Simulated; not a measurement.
# TaN: a Ta vacancy, part 2 of 3

What does a Ta vacancy do to the electrons of TaN (P-6m2 host)? The defect is relaxed in a supercell and its densities are compared with the perfect crystal's.

DFT PBE, scalar-relativistic, plane waves, PAW. The steps go on from the part before.

### Step 4. The neutral defect

File input.yaml:

```yaml
crystal:
  lattice:
    - [8.814, 0.0, 0.0]
    - [-4.407, 7.633148, 0.0]
    - [0.0, 0.0, 8.649]
  atoms:
    - { symbol: Ta, position: [0.1111709145, 0.221767809, 0.4874154177] }
    - { symbol: Ta, position: [0.1111724936, 0.2217736822, 0.8455777182] }
    - { symbol: Ta, position: [0.107669227, 0.5494018704, 0.1664954969] }
    - { symbol: Ta, position: [0.1099212773, 0.5545377913, 0.4997366939] }
    - { symbol: Ta, position: [0.1099201479, 0.5545395681, 0.8332531726] }
    - { symbol: Ta, position: [0.1076557892, 0.8906264475, 0.1665030617] }
    - { symbol: Ta, position: [0.1099177279, 0.8877405604, 0.4997416563] }
    - { symbol: Ta, position: [0.1099183198, 0.8877462482, 0.8332563601] }
    - { symbol: Ta, position: [0.4423027873, 0.2252778468, 0.1665006845] }
    - { symbol: Ta, position: [0.4451901536, 0.2230172983, 0.4997437348] }
    - { symbol: Ta, position: [0.4451940331, 0.2230169904, 0.833257869] }
    - { symbol: Ta, position: [0.442311997, 0.5494036387, 0.1664983583] }
    - { symbol: Ta, position: [0.445196958, 0.5545449624, 0.4997383906] }
    - { symbol: Ta, position: [0.4451983905, 0.5545367895, 0.833249516] }
    - { symbol: Ta, position: [0.4445083465, 0.8884329307, 0.1665000862] }
    - { symbol: Ta, position: [0.4445030874, 0.8884375702, 0.499658926] }
    - { symbol: Ta, position: [0.4445059246, 0.8884322473, 0.8333308347] }
    - { symbol: Ta, position: [0.7835516898, 0.2252797262, 0.1664971268] }
    - { symbol: Ta, position: [0.7783940161, 0.2230159651, 0.499739281] }
    - { symbol: Ta, position: [0.7783988636, 0.2230175221, 0.8332592496] }
    - { symbol: Ta, position: [0.7778385978, 0.5551003329, 0.1664965726] }
    - { symbol: Ta, position: [0.7778398514, 0.5551030324, 0.4997247984] }
    - { symbol: Ta, position: [0.77784065, 0.5550978224, 0.8332685924] }
    - { symbol: Ta, position: [0.7835402644, 0.8906380197, 0.1664969871] }
    - { symbol: Ta, position: [0.7783976749, 0.8877421928, 0.4997417461] }
    - { symbol: Ta, position: [0.778396921, 0.8877394591, 0.8332547704] }
    - { symbol: "N", position: [-0.0060067922, -0.0125689969, -0.0047028866], spin: 0.2 }
    - { symbol: "N", position: [-0.0059961238, -0.012570558, 0.3377121821], spin: 0.2 }
    - { symbol: "N", position: [0.0015629614, 0.0025642037, 0.6665004587] }
    - { symbol: "N", position: [-0.0059803939, 0.3389435, -0.004709601], spin: 0.2 }
    - { symbol: "N", position: [-0.0059940573, 0.3389318868, 0.3377013028], spin: 0.2 }
    - { symbol: "N", position: [0.0015690196, 0.3313712169, 0.6664961513] }
    - { symbol: "N", position: [0.0019740954, 0.6671796508, 0.0019403941] }
    - { symbol: "N", position: [0.0019713037, 0.6671692801, 0.3310539065] }
    - { symbol: "N", position: [-0.0001232572, 0.6661184375, 0.6664932244] }
    - { symbol: "N", position: [0.3325628026, 0.0003725949, 0.0015689444] }
    - { symbol: "N", position: [0.3325572939, 0.0003757462, 0.3314230752] }
    - { symbol: "N", position: [0.3334852186, -0.0005460176, 0.6664995961] }
    - { symbol: "N", position: [0.3455028637, 0.3389339343, -0.0047102603], spin: 0.2 }
    - { symbol: "N", position: [0.3455028204, 0.3389299829, 0.3377016799], spin: 0.2 }
    - { symbol: "N", position: [0.330379693, 0.3313819136, 0.6664922404] }
    - { symbol: "N", position: [0.33257465, 0.6645726045, 0.0015553499] }
    - { symbol: "N", position: [0.3325646859, 0.6645569745, 0.3314298859] }
    - { symbol: "N", position: [0.3334909881, 0.6664001077, 0.6664970586] }
    - { symbol: "N", position: [0.6683800283, 0.0003766318, 0.0015633829] }
    - { symbol: "N", position: [0.6683928573, 0.0003779427, 0.3314311772] }
    - { symbol: "N", position: [0.6665456021, -0.0005442776, 0.6664936321] }
    - { symbol: "N", position: [0.6657665912, 0.3309616555, 0.0019539254] }
    - { symbol: "N", position: [0.6657590912, 0.3309607046, 0.3310494973] }
    - { symbol: "N", position: [0.6668166047, 0.3330623595, 0.6664979358] }
    - { symbol: "N", position: [0.6657686634, 0.6671751426, 0.0019409168] }
    - { symbol: "N", position: [0.665775968, 0.6671773444, 0.3310574133] }
    - { symbol: "N", position: [0.6668218098, 0.6661150545, 0.6664943736] }
magnetization:
  spin_polarized: true
basis:
  ecutwfc: 420
  fft_grid_basis: typed
kpoints:
  mp_grid: { grid: [3, 3, 2] }
hamiltonian:
  xc: pbe
  pseudopotentials: { kind: paw }
scf:
  occupations: { method: gaussian, width: 0.05 }
output:
  forces: true
  stress: false
  eigenvalues: true
  bader: true
  write_density: true
  volumetric_format: npy
  populations: true
```

On the command line:

```
> dft run input.yaml --threads 8 --pin off --max-ram 16384MiB --backend cpu --events-out ev --progress --plain --runs-dir out
```

The program printed:

```text
Warning: at least one further symmetry operation maps every atom of the structure, as the run holds it, onto an atom to within 2.05e-5 (fractional), and is not used: no operation is sought that the atoms, as the run holds them, miss by more than 2.00e-5, twice crystal.symmetry.tolerance (1.0e-5). The run uses 1 unitary operations. The run imposes no operation that its atoms and lattice do not hold. Figures that only the operations left out would make equal are not made equal, and some can differ by far more than the structure misses those operations by: interpolated phonon frequencies and what the tetrahedron methods give by atom among them (crystal.symmetry.tolerance lists what is known). If the more symmetric structure is meant (of a frozen-density pass: in the run whose state it reads), write the positions to more decimals or symmetrise them. If the atoms are displaced on purpose, the operation is rightly left out
Warning: 1 further operations each map every atom onto an atom to within the bar at which the run's group was sought, crystal.symmetry.tolerance = 1.0e-5 (fractional) or twice it, and were not used: together with those that the run uses (1 unitary) they do not form a group (the best of them misses by 1.92e-5). An atom lies off a symmetric position by an amount comparable with the tolerance. The run imposes no operation that its atoms and lattice do not hold. Figures that only the operations left out would make equal are not made equal, and some can differ by far more than the structure misses those operations by: interpolated phonon frequencies and what the tetrahedron methods give by atom among them (crystal.symmetry.tolerance lists what is known). The run uses more k-points than the symmetric structure would need; if that structure is meant (of a frozen-density pass: in the run whose state it reads), write the positions to more decimals or symmetrise them, or raise the tolerance and check the reported number of operations
Warning: RAYON_NUM_THREADS=8 ignored (pool sized by the plan → 8); use --threads N
Engine: dft, aarch64-unknown-linux-gnu
Pseudopotentials: kind: paw
Pseudopotential: Ta, paw, valence charge 13, recommended cutoff 420 eV (normal), Ta.paw
Pseudopotential: N, paw, valence charge 5, recommended cutoff 420 eV (normal), N.paw
Functional definition: PBE
  parameter kappa = 0.804
  parameter beta = 0.06672455060314922
  exchange = pbe_x(kappa = kappa, mu = beta*pi^2/3)
  correlation = pbe_c(beta = beta)
Crystal: 53 atoms, lattice volume = 581.892 Å³
Basis set: ecut = 420 eV, 11435 PW (Γ), exchange–correlation on 120×120×120 points (8 copies of the dense FFT grid, shifted against one another)
Bands: 291, of which v1, the nominal top of the filled ones, is band 237 counted from 1 (236 counted from 0)
Symmetry: 1 space group operations
Space group: P1 (ITA 1), of the structure as read, at distance tolerance 8.3e-5 Å
Magnetic group: BNS 1.1 (UNI 1), of the structure as read, at distance tolerance 8.3e-5 Å
k-points: 10 of 18 (time reversal used)
Non-local potential: Ta, projectors of the file, l = 0: 3, l = 1: 2, l = 2: 2, l = 3: 1
Non-local potential: N, projectors of the file, l = 0: 2, l = 1: 2, l = 2: 1
PAW form: soft (Blöchl's): semilocal exchange-correlation on the pseudo side does not see the compensation charge
PAW one-centre angular grid: Ta, 590 points (default); XC on 64 Gauss nodes
PAW one-centre angular grid: N, 110 points (default); XC on 64 Gauss nodes
Initial density: superposition of atomic densities (chi_scale 0.1, normalization cell, long waves kept (reshape's long-wave potential 0.14 eV rms))
Starting moments: Σ|m| = 1.2 μB on 6 of 53 sites
Initial wavefunctions: pseudopotential atomic-orbital guess
Functional: x = pbe(κ = 0.804, μ = 0.2195149727645171), c = pbe(β = 0.06672455060314922)
SCF iter   1: F=—  HF=-268647.750135 eV  |F-HF|=—  |Δ(HF+E_count)|=         —  Δρ=2.83e-2 (↑2.83e-2 ↓2.67e-2)  dr2=3.61e1  dr2_m=9.88e-2  M=0.024 μB ∫|m|=0.207 μB  β_m=0.30  ethr=3.10e-3  ⟨swp⟩=6.7  Hψ=21706  notcnv=0  defer=253
[... 92 lines left out ...]
  max |Σ_I F_I| component: 3.86e-6 eV/Å
--- Band table (eV; the first three rows and the last of 20) ---
[... 4 lines left out ...]
--- Löwdin populations: 53 sites ---
  site symbol       q [e]    m [muB]
     0     Ta     12.1451    -0.0081
     1     Ta     12.1451    -0.0081
     2     Ta     12.1241     0.1022
     3     Ta     12.2210     0.0136
     4     Ta     12.2210     0.0136
     5     Ta     12.1241     0.1022
     6     Ta     12.2210     0.0136
     7     Ta     12.2210     0.0136
     8     Ta     12.1240     0.1022
     9     Ta     12.2210     0.0136
    10     Ta     12.2210     0.0136
    11     Ta     12.1241     0.1022
    12     Ta     12.2210     0.0136
    13     Ta     12.2210     0.0136
    14     Ta     12.2095    -0.0108
    15     Ta     12.2366     0.0073
    16     Ta     12.2366     0.0073
    17     Ta     12.1241     0.1022
    18     Ta     12.2210     0.0136
    19     Ta     12.2210     0.0136
    20     Ta     12.1954    -0.0134
    21     Ta     12.2416    -0.0016
    22     Ta     12.2416    -0.0016
    23     Ta     12.1241     0.1022
    24     Ta     12.2210     0.0136
    25     Ta     12.2210     0.0136
    26      N      5.7068    -0.0003
    27      N      5.7068    -0.0003
    28      N      5.6975     0.0007
    29      N      5.7068    -0.0003
    30      N      5.7068    -0.0003
    31      N      5.6975     0.0007
    32      N      5.6712     0.0012
    33      N      5.6712     0.0012
    34      N      5.6818     0.0001
    35      N      5.6952    -0.0027
    36      N      5.6952    -0.0027
    37      N      5.6944    -0.0005
    38      N      5.7068    -0.0003
    39      N      5.7068    -0.0003
    40      N      5.6975     0.0007
    41      N      5.6952    -0.0027
    42      N      5.6952    -0.0027
    43      N      5.6944    -0.0005
    44      N      5.6952    -0.0027
    45      N      5.6952    -0.0027
    46      N      5.6944    -0.0005
    47      N      5.6712     0.0012
    48      N      5.6712     0.0012
    49      N      5.6818     0.0001
    50      N      5.6712     0.0012
    51      N      5.6712     0.0012
    52      N      5.6818     0.0001
  spilling = 0.004846 (of n_electrons = 473.000000)
--- Bader charges: 53 sites ---
  site symbol  charge [e]  shift [e]    m [muB]
     0     Ta      1.7210     0.0022    -0.0021
     1     Ta      1.7209     0.0022    -0.0021
     2     Ta      1.7522     0.0015     0.0901
     3     Ta      1.6287     0.0016     0.0121
     4     Ta      1.6287     0.0016     0.0121
     5     Ta      1.7523     0.0015     0.0900
     6     Ta      1.6287     0.0016     0.0121
     7     Ta      1.6287     0.0016     0.0121
     8     Ta      1.7524     0.0015     0.0900
     9     Ta      1.6287     0.0016     0.0121
    10     Ta      1.6287     0.0016     0.0121
    11     Ta      1.7522     0.0015     0.0901
    12     Ta      1.6287     0.0016     0.0121
    13     Ta      1.6287     0.0016     0.0121
    14     Ta      1.6368     0.0018    -0.0058
    15     Ta      1.5752     0.0020     0.0076
    16     Ta      1.5754     0.0020     0.0076
    17     Ta      1.7522     0.0015     0.0901
    18     Ta      1.6287     0.0016     0.0121
    19     Ta      1.6286     0.0016     0.0121
    20     Ta      1.6503     0.0018    -0.0105
    21     Ta      1.5421     0.0021    -0.0008
    22     Ta      1.5420     0.0021    -0.0008
    23     Ta      1.7523     0.0015     0.0901
    24     Ta      1.6287     0.0016     0.0121
    25     Ta      1.6287     0.0016     0.0121
    26      N     -1.5748     0.0005     0.0056
    27      N     -1.5748     0.0005     0.0056
    28      N     -1.5917     0.0023     0.0009
    29      N     -1.5747     0.0005     0.0056
    30      N     -1.5748     0.0005     0.0056
    31      N     -1.5917     0.0023     0.0009
    32      N     -1.5864     0.0019     0.0021
    33      N     -1.5864     0.0019     0.0021
    34      N     -1.6003     0.0017     0.0004
    35      N     -1.6104     0.0020     0.0053
    36      N     -1.6104     0.0020     0.0053
    37      N     -1.6053     0.0019     0.0012
    38      N     -1.5748     0.0005     0.0056
    39      N     -1.5748     0.0005     0.0056
    40      N     -1.5917     0.0023     0.0009
    41      N     -1.6104     0.0020     0.0053
    42      N     -1.6104     0.0020     0.0053
    43      N     -1.6053     0.0019     0.0012
    44      N     -1.6105     0.0020     0.0053
    45      N     -1.6105     0.0020     0.0053
    46      N     -1.6053     0.0019     0.0012
    47      N     -1.5864     0.0019     0.0021
    48      N     -1.5864     0.0019     0.0021
    49      N     -1.6003     0.0017     0.0004
    50      N     -1.5864     0.0019     0.0021
    51      N     -1.5864     0.0019     0.0021
    52      N     -1.6003     0.0017     0.0004
  estimated error of the sums over rays = 9.3e-4 e
```

Run time: 8.2 min. Hardware: 8 threads of Arm Neoverse V1, shared host; peak memory 7 GiB.

Spin density, up less down.

Spin density, up less down in a lattice plane of the grid's cell (edges 8.81 and 8.65 Å, at 0.222 of the third edge), which holds Ta.

Ten even steps from '0' (-3.66 × 10⁻³ e/Å³) to '9' (14.01 × 10⁻³ e/Å³):
```
210012222112222222211122
221122222222222222222222
112211122222222222223222
121131122222222222223221
220012222211222222112222
221112222221222222212222
221112222222222222222222
211012222211222222112222
120022122222222222222221
112221122222222222223221
211111222222222222222222
220012222111222222112222
111111221222222222222122
111111222223222122332222
221122344266222222573343
322223467565653236565775
322223579665973249766875
222222355366232223574454
211112222234222222342232
111111222222221122222222
```
Columns run along the first of these edges and rows up along the second, over one cell in 24 and 20 even steps from the bottom left corner. Atoms in the plane (fractional): Ta at (0.11, 0.49), Ta at (0.11, 0.85), Ta at (0.44, 0.17), Ta at (0.45, 0.50), Ta at (0.45, 0.83), Ta at (0.78, 0.17), Ta at (0.78, 0.50), Ta at (0.78, 0.83).

> How large is the moment, and where does it sit?

The supercell carries 0.8 μB. The unpaired spin is localised: about 75 % lies on the atoms within 3.2 Å of the site, which are 25 % of all atoms; mostly on six Ta atoms 2.9 Å from the site (65 % together).

Density of the defect cell less that of the perfect one in a lattice plane of the grid's cell (edges 8.81 and 8.65 Å, at 0.222 of the third edge), which holds Ta.

Ten even steps from '0' (-4.44 e/Å³) to '9' (0.74 e/Å³):
```
889988888888888888888888
899998888888888888888888
888888888888888888888888
878878888888888888888888
887678888888888888888888
888888888888888888888888
888888888888888888888888
887788888888888888888888
877778888888888888888888
888888888888888888888888
899898888888888888888888
889998888888888888888888
888888888888888888888888
888888888888888888888888
874467888888888888888888
730016888988888887889888
720006888988888887888888
762147888888888888889888
887778888888888888888888
888888888888888888888888
```
Columns run along the first of these edges and rows up along the second, over one cell in 24 and 20 even steps from the bottom left corner. Atoms in the plane (fractional): Ta at (0.11, 0.49), Ta at (0.11, 0.85), Ta at (0.44, 0.17), Ta at (0.45, 0.50), Ta at (0.45, 0.83), Ta at (0.78, 0.17), Ta at (0.78, 0.50), Ta at (0.78, 0.83).

[end of part 2 of 3]
